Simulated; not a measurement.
# AlCu: vacancy-rich cells

The task, for AlCu: follow energy, volume and gap as vacancies are made.

Program: an electronic-structure code. Level of theory: DFT r2SCAN, scalar-relativistic, plane waves, PAW. These are calculated values, not measurements.

## 1. Starting point

It takes space group P-1 (No. 2, triclinic). The conventional cell has a = 4.056 Å, b = 6.315 Å, c = 6.325 Å, α = 65.49°, β = 71.36°, γ = 71.44°. Around Al (site symmetry -1) lie 6 Cu at 2.38 to 2.55 Å. Al (site symmetry 1) is surrounded by 6 Cu at 2.43 to 2.63 Å. Al (site symmetry 1) is surrounded by 8 Cu at 2.49 to 2.76 Å. Cu (site symmetry -1) has 6 Al at 2.49 to 2.58 Å and 4 Cu at 2.54 to 2.55 Å as nearest neighbours. Cu (site symmetry 1) is surrounded by 6 Al at 2.38 to 2.63 Å and 4 Cu at 2.55 to 2.63 Å. Cu (site symmetry 1) has 7 Al at 2.49 to 2.66 Å and 4 Cu at 2.54 to 2.63 Å as nearest neighbours.

Structure file:

```xyz
10
Lattice="4.0557 0.0000 0.0000 2.0103 5.9867 0.0000 2.0213 2.0893 5.6169" Properties=species:S:1:pos:R:3 pbc="T T T"
Al    4.0437    4.0380    2.8084
Al    6.0707    4.5318    4.7720
Al    2.0167    3.5442    0.8449
Al    6.0626    7.5385    4.2721
Al    2.0248    0.5375    1.3447
Cu    0.0000    0.0000    0.0000
Cu    4.0430    2.0221    1.5493
Cu    4.0443    6.0539    4.0676
Cu    6.0673    5.5560    2.5030
Cu    2.0201    2.5200    3.1139
```

Source of the structure: the Materials Project (structure only).

## 2. Quick check of gap, pressure and forces

The input, input.yaml:

```yaml
crystal:
  lattice:
    - [4.0557218394, 0.0, 0.0]
    - [2.0103045806, 5.9866617049, 0.0]
    - [2.0213045388, 2.0893196188, 5.616871013]
  atoms:
    - { symbol: Al, position: [0.5, 0.5, 0.5] }
    - { symbol: Al, position: [0.84514971, 0.46048356, 0.84957741] }
    - { symbol: Al, position: [0.15485029, 0.53951644, 0.15042259] }
    - { symbol: Al, position: [0.62316791, 0.99377092, 0.76059171] }
    - { symbol: Al, position: [0.37683209, 0.00622908, 0.23940829] }
    - { symbol: Cu, position: [0.0, 0.0, 0.0] }
    - { symbol: Cu, position: [0.73969721, 0.24150696, 0.27583163] }
    - { symbol: Cu, position: [0.26030279, 0.75849304, 0.72416837] }
    - { symbol: Cu, position: [0.89095358, 0.77254544, 0.44562536] }
    - { symbol: Cu, position: [0.10904642, 0.22745456, 0.55437464] }
basis:
  ecutwfc: 500
kpoints:
  mp_grid: { grid: [6, 4, 4] }
hamiltonian:
  xc: r2scan
scf:
  occupations: { method: gaussian, width: 0.1 }
output:
  forces: true
  stress: true
  eigenvalues: true
```

Started as:

```sh
$ dft run input.yaml --threads 4 --pin off --max-ram 9216MiB --backend cpu --events-out ev --progress --plain --runs-dir out
```

The program printed, cut to the lines that bear on the results:

```text
[...]
SCF converged after 13 iterations
Free energy (F): -35860.583837 eV
[...]
E sigma→0 (E₀):  -35860.578095 eV
Entropy (-TS):   -0.011484 eV (-1.148 meV/atom)
Fermi energy:    12.261045 eV
[...]
--- Forces (eV/Å), atoms counted from 1 ---
  atom   1  Al     0.00000000     0.00000000     0.00000000
  atom   2  Al    -0.00129575     0.00333692     0.01796782
  atom   3  Al     0.00129575    -0.00333692    -0.01796782
  atom   4  Al    -0.00535247     0.01652539    -0.06170846
  atom   5  Al     0.00535247    -0.01652539     0.06170846
  atom   6  Cu     0.00000000     0.00000000     0.00000000
  atom   7  Cu     0.02336728    -0.03624780    -0.01429000
  atom   8  Cu    -0.02336728     0.03624780     0.01429000
[...]
--- Stress (GPa, compression-positive) ---
        0.419912       0.134950       0.406752
        0.134950       0.517083      -0.144324
        0.406752      -0.144324       0.398862
  P = ⅓ Tr σ = 0.4453 GPa (4.453 kbar)
--- Band table (eV; the first three rows and the last of 52) ---
[...]
```

Wall time 18 s (4 threads of Intel Xeon Platinum 8375C at 2.90GHz (Ice Lake), shared host); peak memory 1.1 GiB.

Read-out: pressure 0.4 GPa, largest force 0.06 eV/Å, gap on this mesh none (metal). By this gap the next run takes a mesh of 10×6×6.

[end of part 1 of 4]
